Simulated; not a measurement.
# InP: an internal coordinate against the cell, part 2 of 2

A grid of calculations on InP (P6_3mc, No. 186; 4 atoms in the cell), to see where the energy is lowest and how it rises around there.

DFT PBE, scalar-relativistic, plane waves, PAW.

## Step 7: Setting up the map

Atoms count from 1 in the order of the input.

The energy is mapped over a free internal coordinate and the cell.

- shift of P3 along [0 0 1], its symmetry partners moved as symmetry demands (measured in the relaxed cell): 7 values from −0.15 to 0.15 Å
- volume per atom at fixed shape: 7 values from 22.75 to 30.16 Å³

Nothing else is relaxed (all other coordinates fixed). Energies count from the relaxed crystal. Points are written as (first, second).

Below, 8 of the grid's runs; all are launched alike.

## Step 8: Point (−0.05 Å, 27.69 Å³)

input.yaml reads:

```yaml
crystal:
  lattice:
    - [4.2721511538, 0.0, 0.0]
    - [-2.1360755769, 3.699791428, 0.0]
    - [0.0, 0.0, 7.0081944778]
  atoms:
    - { symbol: In, position: [0.6666666667, 0.3333333333, 0.5000998319] }
    - { symbol: In, position: [0.3333333333, 0.6666666667, 9.98319e-05] }
    - { symbol: P, position: [0.6666666667, 0.3333333333, 0.8676573332] }
    - { symbol: P, position: [0.3333333333, 0.6666666667, 0.3676573332] }
basis:
  ecutwfc: 420
kpoints:
  mp_grid: { grid: [9, 9, 6] }
hamiltonian:
  xc: pbe
  pseudopotentials: { kind: paw, paw: { folder: soft_1 } }
scf:
  occupations: { method: gaussian, width: 0.05 }
output:
  forces: true
  stress: true
  eigenvalues: true
```

Run with:

```bash
> dft run input.yaml --threads 1 --pin off --max-ram 2048MiB --backend cpu --events-out ev --progress --plain --runs-dir out
```

The log of the run, cut to the lines that bear on the results:

```text
Warning: RAYON_NUM_THREADS=1 ignored (pool sized by the plan → 1); use --threads N
[...]
Pseudopotentials: kind: paw
Pseudopotential: In, paw, valence charge 13, recommended cutoff 420 eV (normal), <dir>
Pseudopotential: P, paw, valence charge 5, recommended cutoff 420 eV (normal), <dir>
Functional definition: PBE
[...]
Crystal: 4 atoms, lattice volume = 110.772 Å³
[...]
  atom   1  In     0.00000000     0.00000000    -0.35651296
  atom   2  In    -0.00000000    -0.00000000    -0.35651296
  atom   3  P      0.00000000     0.00000000     0.35650943
  atom   4  P     -0.00000000    -0.00000000     0.35650943
[...]
--- Stress (GPa, compression-positive) ---
       -2.904806      -0.000000       0.000000
        0.000000      -2.904806      -0.000000
        0.000000       0.000000      -1.435075
  P = ⅓ Tr σ = -2.4149 GPa (-24.149 kbar)
--- Band table (eV; the first three rows and the last of 48) ---
[... band rows left out ...]
[...]
```

Run time: 20 s. Hardware: 1 thread of Arm Neoverse N1, shared host; peak memory 0.35 GiB.

That is 14 meV/atom from the zero.

## Step 9: Grid point (0.15 Å, 25.22 Å³)

input.yaml reads:

```yaml
crystal:
  lattice:
    - [4.141161695, 0.0, 0.0]
    - [-2.0705808475, 3.5863512291, 0.0]
    - [0.0, 0.0, 6.7933145336]
  atoms:
    - { symbol: In, position: [0.6666666667, 0.3333333333, 0.5000998319] }
    - { symbol: In, position: [0.3333333333, 0.6666666667, 9.98319e-05] }
    - { symbol: P, position: [0.6666666667, 0.3333333333, 0.8966326729] }
    - { symbol: P, position: [0.3333333333, 0.6666666667, 0.3966326729] }
basis:
  ecutwfc: 420
kpoints:
  mp_grid: { grid: [9, 9, 6] }
hamiltonian:
  xc: pbe
  pseudopotentials: { kind: paw, paw: { folder: soft_1 } }
scf:
  occupations: { method: gaussian, width: 0.05 }
output:
  forces: true
  stress: true
  eigenvalues: true
```

Run with:

```bash
> dft run input.yaml --threads 1 --pin off --max-ram 2048MiB --backend cpu --events-out ev --progress --plain --runs-dir out
```

The log of the run, cut to the lines that bear on the results:

```text
[...]
SCF converged after 8 iterations
Free energy (F): -12707.934653 eV
[...]
E sigma→0 (E₀):  -12707.934653 eV
Fermi energy:    7.524819 eV
[...]
--- Forces (eV/Å), atoms counted from 1 ---
  atom   1  In    -0.00000000     0.00000000     0.90897995
  atom   2  In    -0.00000000    -0.00000000     0.90897995
  atom   3  P      0.00000000     0.00000000    -0.90899180
  atom   4  P     -0.00000000    -0.00000000    -0.90899180
[...]
--- Stress (GPa, compression-positive) ---
        5.614306       0.000000       0.000000
        0.000000       5.614306       0.000000
        0.000000       0.000000      -0.074478
  P = ⅓ Tr σ = 3.7180 GPa (37.180 kbar)
--- Band table (eV; the first three rows and the last of 48) ---
[... band rows left out ...]
[...]
```

Wall time 18 s (1 thread of Arm Neoverse N1, shared host); peak memory 0.35 GiB.

That is 49 meV/atom from the zero.

## Step 10: The run at (−0.15 Å, 30.16 Å³)

input.yaml reads:

```yaml
crystal:
  lattice:
    - [4.39551723, 0.0, 0.0]
    - [-2.197758615, 3.806629584, 0.0]
    - [0.0, 0.0, 7.2105687438]
  atoms:
    - { symbol: In, position: [0.6666666667, 0.3333333333, 0.5000998319] }
    - { symbol: In, position: [0.3333333333, 0.6666666667, 9.98319e-05] }
    - { symbol: P, position: [0.6666666667, 0.3333333333, 0.8531696633] }
    - { symbol: P, position: [0.3333333333, 0.6666666667, 0.3531696633] }
basis:
  ecutwfc: 420
kpoints:
  mp_grid: { grid: [9, 9, 6] }
hamiltonian:
  xc: pbe
  pseudopotentials: { kind: paw, paw: { folder: soft_1 } }
scf:
  occupations: { method: gaussian, width: 0.05 }
output:
  forces: true
  stress: true
  eigenvalues: true
```

Run with:

```bash
> dft run input.yaml --threads 1 --pin off --max-ram 2048MiB --backend cpu --events-out ev --progress --plain --runs-dir out
```

The log of the run, cut to the lines that bear on the results:

```text
Warning: RAYON_NUM_THREADS=1 ignored (pool sized by the plan → 1); use --threads N
[...]
Pseudopotentials: kind: paw
Pseudopotential: In, paw, valence charge 13, recommended cutoff 420 eV (normal), <dir>
Pseudopotential: P, paw, valence charge 5, recommended cutoff 420 eV (normal), <dir>
Functional definition: PBE
[...]
Crystal: 4 atoms, lattice volume = 120.648 Å³
[...]
  atom   1  In     0.00000000     0.00000000    -1.01094850
  atom   2  In    -0.00000000    -0.00000000    -1.01094850
  atom   3  P     -0.00000000     0.00000000     1.01094969
  atom   4  P      0.00000000    -0.00000000     1.01094969
[...]
--- Stress (GPa, compression-positive) ---
       -6.283123       0.000000       0.000000
        0.000000      -6.283123      -0.000000
        0.000000      -0.000000      -3.301869
  P = ⅓ Tr σ = -5.2894 GPa (-52.894 kbar)
--- Band table (eV; the first three rows and the last of 48) ---
[... band rows left out ...]
[...]
```

Wall time 24 s (1 thread of Arm Neoverse N1, shared host); peak memory 0.36 GiB.

That is 112 meV/atom from the zero.

## Step 11: The run at (−0.15 Å, 27.69 Å³)

input.yaml: that of step 10 with these lines changed.

```diff
@@ -2,5 +2,5 @@
   lattice:
-    - [4.39551723, 0.0, 0.0]
-    - [-2.197758615, 3.806629584, 0.0]
-    - [0.0, 0.0, 7.2105687438]
+    - [4.2721511538, 0.0, 0.0]
+    - [-2.1360755769, 3.699791428, 0.0]
+    - [0.0, 0.0, 7.0081944778]
   atoms:
```

Run with:

```bash
> dft run input.yaml --threads 1 --pin off --max-ram 2048MiB --backend cpu --events-out ev --progress --plain --runs-dir out
```

The log of the run, cut to the lines that bear on the results:

```text
Warning: RAYON_NUM_THREADS=1 ignored (pool sized by the plan → 1); use --threads N
[...]
Pseudopotentials: kind: paw
Pseudopotential: In, paw, valence charge 13, recommended cutoff 420 eV (normal), <dir>
Pseudopotential: P, paw, valence charge 5, recommended cutoff 420 eV (normal), <dir>
Functional definition: PBE
[...]
Crystal: 4 atoms, lattice volume = 110.772 Å³
[...]
  atom   1  In     0.00000000     0.00000000    -1.23819959
  atom   2  In     0.00000000    -0.00000000    -1.23819959
  atom   3  P     -0.00000000     0.00000000     1.23820524
  atom   4  P      0.00000000    -0.00000000     1.23820524
[...]
--- Stress (GPa, compression-positive) ---
       -3.742117       0.000000       0.000000
        0.000000      -3.742117       0.000000
       -0.000000       0.000000       1.518414
  P = ⅓ Tr σ = -1.9886 GPa (-19.886 kbar)
--- Band table (eV; the first three rows and the last of 48) ---
[... band rows left out ...]
[...]
```

It took 20 s on 1 thread of Arm Neoverse N1, shared host; peak memory 0.35 GiB.

Energy on the map's scale: 54 meV/atom.

## Step 12: The run at (0.15 Å, 28.93 Å³)

input.yaml reads:

```yaml
crystal:
  lattice:
    - [4.3346869681, 0.0, 0.0]
    - [-2.167343484, 3.7539490318, 0.0]
    - [0.0, 0.0, 7.1107805363]
  atoms:
    - { symbol: In, position: [0.6666666667, 0.3333333333, 0.5000998319] }
    - { symbol: In, position: [0.3333333333, 0.6666666667, 9.98319e-05] }
    - { symbol: P, position: [0.6666666667, 0.3333333333, 0.8966326729] }
    - { symbol: P, position: [0.3333333333, 0.6666666667, 0.3966326729] }
basis:
  ecutwfc: 420
kpoints:
  mp_grid: { grid: [9, 9, 6] }
hamiltonian:
  xc: pbe
  pseudopotentials: { kind: paw, paw: { folder: soft_1 } }
scf:
  occupations: { method: gaussian, width: 0.05 }
output:
  forces: true
  stress: true
  eigenvalues: true
```

Run with:

```bash
> dft run input.yaml --threads 1 --pin off --max-ram 2048MiB --backend cpu --events-out ev --progress --plain --runs-dir out
```

The log of the run, cut to the lines that bear on the results:

```text
[...]
SCF converged after 8 iterations
Free energy (F): -12707.880112 eV
[...]
E sigma→0 (E₀):  -12707.880104 eV
Entropy (-TS):   -0.000017 eV (-0.004 meV/atom)
Fermi energy:    5.614876 eV
[...]
--- Forces (eV/Å), atoms counted from 1 ---
  atom   1  In     0.00000000    -0.00000000     0.64250606
  atom   2  In    -0.00000000     0.00000000     0.64250606
  atom   3  P     -0.00000000    -0.00000000    -0.64251964
  atom   4  P     -0.00000000     0.00000000    -0.64251964
[...]
--- Stress (GPa, compression-positive) ---
       -3.203486       0.000000       0.000000
        0.000000      -3.203486       0.000000
        0.000000      -0.000000      -5.240582
  P = ⅓ Tr σ = -3.8825 GPa (-38.825 kbar)
--- Band table (eV; the first three rows and the last of 48) ---
[... band rows left out ...]
[...]
```

Wall time 23 s (1 thread of Arm Neoverse N1, shared host); peak memory 0.35 GiB.

Energy on the map's scale: 63 meV/atom.

## Step 13: Grid point (−0.05 Å, 26.46 Å³)

input.yaml reads:

```yaml
crystal:
  lattice:
    - [4.2076724445, 0.0, 0.0]
    - [-2.1038362222, 3.6439512277, 0.0]
    - [0.0, 0.0, 6.9024212225]
  atoms:
    - { symbol: In, position: [0.6666666667, 0.3333333333, 0.5000998319] }
    - { symbol: In, position: [0.3333333333, 0.6666666667, 9.98319e-05] }
    - { symbol: P, position: [0.6666666667, 0.3333333333, 0.8676573332] }
    - { symbol: P, position: [0.3333333333, 0.6666666667, 0.3676573332] }
basis:
  ecutwfc: 420
kpoints:
  mp_grid: { grid: [9, 9, 6] }
hamiltonian:
  xc: pbe
  pseudopotentials: { kind: paw, paw: { folder: soft_1 } }
scf:
  occupations: { method: gaussian, width: 0.05 }
output:
  forces: true
  stress: true
  eigenvalues: true
```

Run with:

```bash
> dft run input.yaml --threads 1 --pin off --max-ram 2048MiB --backend cpu --events-out ev --progress --plain --runs-dir out
```

The log of the run, cut to the lines that bear on the results:

```text
[...]
SCF converged after 8 iterations
Free energy (F): -12708.111708 eV
[...]
E sigma→0 (E₀):  -12708.111708 eV
Fermi energy:    6.723364 eV
[...]
--- Forces (eV/Å), atoms counted from 1 ---
  atom   1  In     0.00000000    -0.00000000    -0.38722321
  atom   2  In    -0.00000000     0.00000000    -0.38722321
  atom   3  P      0.00000000    -0.00000000     0.38721990
  atom   4  P     -0.00000000     0.00000000     0.38721990
[...]
--- Stress (GPa, compression-positive) ---
       -0.636542       0.000000      -0.000000
        0.000000      -0.636542       0.000000
       -0.000000       0.000000       1.312126
  P = ⅓ Tr σ = 0.0130 GPa (0.130 kbar)
--- Band table (eV; the first three rows and the last of 48) ---
[... band rows left out ...]
[...]
```

Run time: 21 s. Hardware: 1 thread of Arm Neoverse N1, shared host; peak memory 0.35 GiB.

That is 4.7 meV/atom from the zero.

## Step 14: Grid point (0.00 Å, 28.93 Å³)

input.yaml reads:

```yaml
crystal:
  lattice:
    - [4.3346869681, 0.0, 0.0]
    - [-2.167343484, 3.7539490318, 0.0]
    - [0.0, 0.0, 7.1107805363]
  atoms:
    - { symbol: In, position: [0.6666666667, 0.3333333333, 0.5000998319] }
    - { symbol: In, position: [0.3333333333, 0.6666666667, 9.98319e-05] }
    - { symbol: P, position: [0.6666666667, 0.3333333333, 0.8749011681] }
    - { symbol: P, position: [0.3333333333, 0.6666666667, 0.3749011681] }
basis:
  ecutwfc: 420
kpoints:
  mp_grid: { grid: [9, 9, 6] }
hamiltonian:
  xc: pbe
  pseudopotentials: { kind: paw, paw: { folder: soft_1 } }
scf:
  occupations: { method: gaussian, width: 0.05 }
output:
  forces: true
  stress: true
  eigenvalues: true
```

Run with:

```bash
> dft run input.yaml --threads 1 --pin off --max-ram 2048MiB --backend cpu --events-out ev --progress --plain --runs-dir out
```

The log of the run, cut to the lines that bear on the results:

```text
[...]
SCF converged after 8 iterations
Free energy (F): -12707.986366 eV
[...]
E sigma→0 (E₀):  -12707.986287 eV
Entropy (-TS):   -0.000158 eV (-0.040 meV/atom)
Fermi energy:    5.453848 eV
[...]
--- Forces (eV/Å), atoms counted from 1 ---
  atom   1  In     0.00000000    -0.00000000    -0.01622474
  atom   2  In    -0.00000000     0.00000000    -0.01622474
  atom   3  P      0.00000000    -0.00000000     0.01621973
  atom   4  P     -0.00000000     0.00000000     0.01621973
[...]
--- Stress (GPa, compression-positive) ---
       -4.275995       0.000000       0.000000
        0.000000      -4.275995      -0.000000
       -0.000000      -0.000000      -4.252599
  P = ⅓ Tr σ = -4.2682 GPa (-42.682 kbar)
--- Band table (eV; the first three rows and the last of 48) ---
[... band rows left out ...]
[...]
```

Run time: 22 s. Hardware: 1 thread of Arm Neoverse N1, shared host; peak memory 0.35 GiB.

On the map this point reads 36 meV/atom.

## Step 15: The run at (0.10 Å, 28.93 Å³)

input.yaml: that of step 14 with these lines changed.

```diff
@@ -8,4 +8,4 @@
     - { symbol: In, position: [0.3333333333, 0.6666666667, 9.98319e-05] }
-    - { symbol: P, position: [0.6666666667, 0.3333333333, 0.8749011681] }
-    - { symbol: P, position: [0.3333333333, 0.6666666667, 0.3749011681] }
+    - { symbol: P, position: [0.6666666667, 0.3333333333, 0.889388838] }
+    - { symbol: P, position: [0.3333333333, 0.6666666667, 0.389388838] }
 basis:
```

Run with:

```bash
> dft run input.yaml --threads 1 --pin off --max-ram 2048MiB --backend cpu --events-out ev --progress --plain --runs-dir out
```

The log of the run, cut to the lines that bear on the results:

```text
Warning: RAYON_NUM_THREADS=1 ignored (pool sized by the plan → 1); use --threads N
[...]
Pseudopotentials: kind: paw
Pseudopotential: In, paw, valence charge 13, recommended cutoff 420 eV (normal), <dir>
Pseudopotential: P, paw, valence charge 5, recommended cutoff 420 eV (normal), <dir>
Functional definition: PBE
[...]
Crystal: 4 atoms, lattice volume = 115.708 Å³
[...]
  atom   1  In     0.00000000    -0.00000000     0.46357326
  atom   2  In    -0.00000000     0.00000000     0.46357326
  atom   3  P      0.00000000    -0.00000000    -0.46358334
  atom   4  P     -0.00000000     0.00000000    -0.46358334
[...]
--- Stress (GPa, compression-positive) ---
       -3.565412       0.000000       0.000000
        0.000000      -3.565412      -0.000000
        0.000000       0.000000      -5.076674
  P = ⅓ Tr σ = -4.0692 GPa (-40.692 kbar)
--- Band table (eV; the first three rows and the last of 48) ---
[... band rows left out ...]
[...]
```

It took 23 s on 1 thread of Arm Neoverse N1, shared host; peak memory 0.35 GiB.

Energy on the map's scale: 48 meV/atom.

## Step 16: Energy over the grid

49 points were computed. Energies in meV/atom, from the relaxed crystal:

```tsv
volume per atom at fixed shape (Å³) ↓, shift of P3 along [0 0 1], its symmetry partners moved alike (measured in the relaxed cell) (Å) →	−0.15	−0.10	−0.05	0.00	0.05	0.10	0.15
30.16	112	91	79	75	77	85	98
28.93	77	53	40	36	39	48	63
27.69	54	28	14	10	13	24	40
26.46	47	20	5	0	4	16	33
25.22	63	33	16	12	16	29	49
23.99	107	74	56	51	57	71	93
22.75	188	152	132	127	134	150	174
```

The largest force on an atom (eV/Å) at each point:

| volume per atom at fixed shape (Å³) ↓, shift of P3 along [0 0 1], its symmetry partners moved alike (measured in the relaxed cell) (Å) → | −0.15 | −0.10 | −0.05 | 0.00 | 0.05 | 0.10 | 0.15 |
| --- | --- | --- | --- | --- | --- | --- | --- |
| 30.16 | 1.01 | 0.63 | 0.30 | 0.02 | 0.21 | 0.41 | 0.58 |
| 28.93 | 1.12 | 0.69 | 0.33 | 0.02 | 0.24 | 0.46 | 0.64 |
| 27.69 | 1.24 | 0.76 | 0.36 | 0.01 | 0.28 | 0.52 | 0.72 |
| 26.46 | 1.37 | 0.84 | 0.39 | 0.00 | 0.32 | 0.59 | 0.81 |
| 25.22 | 1.53 | 0.93 | 0.42 | 0.01 | 0.37 | 0.67 | 0.91 |
| 23.99 | 1.70 | 1.03 | 0.46 | 0.03 | 0.43 | 0.76 | 1.03 |
| 22.75 | 1.91 | 1.15 | 0.50 | 0.04 | 0.50 | 0.87 | 1.17 |

On the same grid, band gap on the k-mesh (eV):

```
volume per atom at fixed shape (Å³) ↓, shift of P3 along [0 0 1], its symmetry partners moved alike (measured in the relaxed cell) (Å) →  −0.15  −0.10  −0.05  0.00  0.05  0.10  0.15
                                                                                                                                   30.16   0.00   0.00   0.00  0.00  0.10  0.13  0.13
                                                                                                                                   28.93   0.00   0.00   0.00  0.00  0.14  0.17  0.17
                                                                                                                                   27.69   0.08   0.13   0.18  0.25  0.27  0.25  0.25
                                                                                                                                   26.46   0.34   0.39   0.44  0.50  0.52  0.46  0.43
                                                                                                                                   25.22   0.61   0.66   0.71  0.77  0.79  0.73  0.69
                                                                                                                                   23.99   0.90   0.95   1.00  1.05  1.08  1.02  0.94
                                                                                                                                   22.75   1.20   1.25   1.29  1.35  1.39  1.23  1.09
```

## Step 17: Outcome

The summary covers parts 1 to 2. Changes of volume or cell count from the first structure of part 1.

| quantity | value |
| --- | --- |
| relaxed cell | a = 4.208 Å, b = 4.208 Å, c = 6.902 Å, α = 90.00°, β = 90.00°, γ = 120.00° |
| space group (0.01 Å) | P6_3mc (No. 186) |
| volume | 26.46 Å³/atom |
| lowest point | (0.00 Å, 26.46 Å³), 0 meV/atom |
| highest computed point | (−0.15 Å, 22.75 Å³), 188 meV/atom above the lowest |
| largest force on an atom (eV/Å) | 0.00 at (0.00 Å, 26.46 Å³) to 1.91 at (−0.15 Å, 22.75 Å³); 0.00 at the lowest point |
| band gap on the k-mesh (eV) | 0.00 at (−0.15 Å, 28.93 Å³) to 1.39 at (0.05 Å, 22.75 Å³); 0.50 at the lowest point |
| time for all points | 17 min on 1 thread, shared host |
| step 6, run with occupations.method cold, occupations.width 0.01, dr2_threshold 1.0e-11, ecutwfc left out (against step 5) | 0.0 meV/atom |

The relaxed volume is 2.8 % larger than at the start. The lowest computed point is at (0.00 Å, 26.46 Å³), which is the relaxed crystal itself. The grid shows no other well, apart from its symmetry copies. The highest computed point, (−0.15 Å, 22.75 Å³), lies 188 meV/atom above the lowest. Round the minimum the two coordinates are nearly uncoupled. The gap closes in part of the range.

These are semilocal Kohn-Sham gaps, which aren't the measured quantity. Such gaps usually fall short of the measured ones. Counted by bands, a gap of 0.02 eV stays open on the mesh in one run that reads as metallic: the smearing reaches across it.
